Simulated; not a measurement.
**Si3N4: elastic constants**

The task, for Si3N4: relax the cell, relax to small forces and stress and compute the elastic constants.

Method: DFT PBEsol, scalar-relativistic, plane waves, PAW.

## Step 1: The starting structure

Symmetry: P6_3, No. 173, hexagonal system. Conventional cell: a = 7.601 Å, b = 7.601 Å, c = 2.906 Å, α = 90.00°, β = 90.00°, γ = 120.00°. Si (site symmetry 1) is surrounded by 4 N at 1.73 to 1.74 Å. N (site symmetry 1) is surrounded by 3 Si at 1.73 to 1.74 Å. Around N (site symmetry 3) lie 3 Si at 1.73 Å.

As a file:

```xyz
14
Lattice="7.6015 0.0000 0.0000 -3.8007 6.5831 0.0000 0.0000 0.0000 2.9061" Properties=species:S:1:pos:R:3 pbc="T T T"
Si    5.1781    1.1493    0.7265
Si    1.5937    5.0590    2.1796
Si    4.0172    3.9097    0.7265
Si   -1.3773    5.4338    2.1796
Si    2.2070    1.5241    0.7265
Si   -0.2164    2.6734    2.1796
N    -1.0235    2.1744    0.7222
N     5.2067    0.2009    2.1752
N     2.4294    4.6095    0.7222
N     4.8242    4.4087    2.1752
N    -1.4059    6.3822    0.7222
N     1.3713    1.9735    2.1752
N     3.8007    2.1944    0.7175
N     0.0000    4.3887    2.1706
```

Source of the structure: the Crystallography Open Database.

## Step 2: Quick check of gap, pressure and forces

Input file input.yaml:

```yaml
crystal:
  lattice:
    - [7.6014990877, 0.0, 0.0]
    - [-3.8007495438, 6.5830913168, 0.0]
    - [0.0, 0.0, 2.9061]
  atoms:
    - { symbol: Si, position: [0.76848, 0.17458, 0.25] }
    - { symbol: Si, position: [0.5939, 0.76848, 0.75] }
    - { symbol: Si, position: [0.82542, 0.5939, 0.25] }
    - { symbol: Si, position: [0.23152, 0.82542, 0.75] }
    - { symbol: Si, position: [0.4061, 0.23152, 0.25] }
    - { symbol: Si, position: [0.17458, 0.4061, 0.75] }
    - { symbol: "N", position: [0.03051, 0.3303, 0.2485] }
    - { symbol: "N", position: [0.70021, 0.03051, 0.7485] }
    - { symbol: "N", position: [0.6697, 0.70021, 0.2485] }
    - { symbol: "N", position: [0.96949, 0.6697, 0.7485] }
    - { symbol: "N", position: [0.29979, 0.96949, 0.2485] }
    - { symbol: "N", position: [0.3303, 0.29979, 0.7485] }
    - { symbol: "N", position: [0.6666666667, 0.3333333333, 0.2469] }
    - { symbol: "N", position: [0.3333333333, 0.6666666667, 0.7469] }
basis:
  ecutwfc: 420
kpoints:
  mp_grid: { grid: [3, 3, 6] }
hamiltonian:
  xc: pbesol
scf:
  occupations: { method: gaussian, width: 0.1 }
output:
  forces: true
  stress: true
  eigenvalues: true
```

Command:

```console
$ dft run input.yaml --threads 4 --pin off --max-ram 12288MiB --backend cpu --events-out ev --progress --plain --runs-dir out
```

The program printed, cut to the lines that bear on the results:

```text
Warning: RAYON_NUM_THREADS=4 ignored (pool sized by the plan → 4); use --threads N
[...]
Pseudopotentials: kind: paw
Pseudopotential: Si, paw, valence charge 4, recommended cutoff 420 eV (normal), Si.paw
Pseudopotential: N, paw, valence charge 5, recommended cutoff 420 eV (normal), N.paw
Functional definition: PBEsol
[...]
Crystal: 14 atoms, lattice volume = 145.425 Å³
Basis set: ecut = 420 eV, 2823 PW (Γ), exchange–correlation on 108×108×40 points (8 copies of the dense FFT grid, shifted against one another)
Bands: 46, of which v1, the nominal top of the filled ones, is band 32 counted from 1 (31 counted from 0)
Symmetry: 6 space group operations
Space group: P63 (ITA 173), of the structure as read, at distance tolerance 5.3e-5 Å
[...]
E sigma→0 (E₀):  -6773.789974 eV
Fermi energy:    10.316420 eV
[...]
--- Forces (eV/Å), atoms counted from 1 ---
  atom   1  Si    -0.05196323     0.00616422    -0.12201695
  atom   2  Si    -0.03131999    -0.04191936    -0.12201695
  atom   3  Si     0.02064324    -0.04808358    -0.12201695
  atom   4  Si     0.05196323    -0.00616422    -0.12201695
  atom   5  Si     0.03131999     0.04191936    -0.12201695
  atom   6  Si    -0.02064324     0.04808358    -0.12201695
  atom   7  N     -0.02611832    -0.02753311     0.10619212
  atom   8  N      0.01078521    -0.03638568     0.10619212
[...]
--- Stress (GPa, compression-positive) ---
        2.105752       0.000000       0.000000
       -0.000000       2.105752       0.000000
        0.000000       0.000000       1.825360
  P = ⅓ Tr σ = 2.0123 GPa (20.123 kbar)
--- Band table (eV; the first three rows and the last of 12) ---
[...]
```

Wall time 1.2 s (4 threads of Intel Xeon 6975P-C (Granite Rapids), shared host); peak memory 0.47 GiB.

The probe gives pressure 2.0 GPa, largest force 0.13 eV/Å, gap on this mesh 4.19 eV. The gap decides the next run's mesh: 6×6×8 points and a smearing of 0.02 eV.

(Part 1 of 4 ends here.)
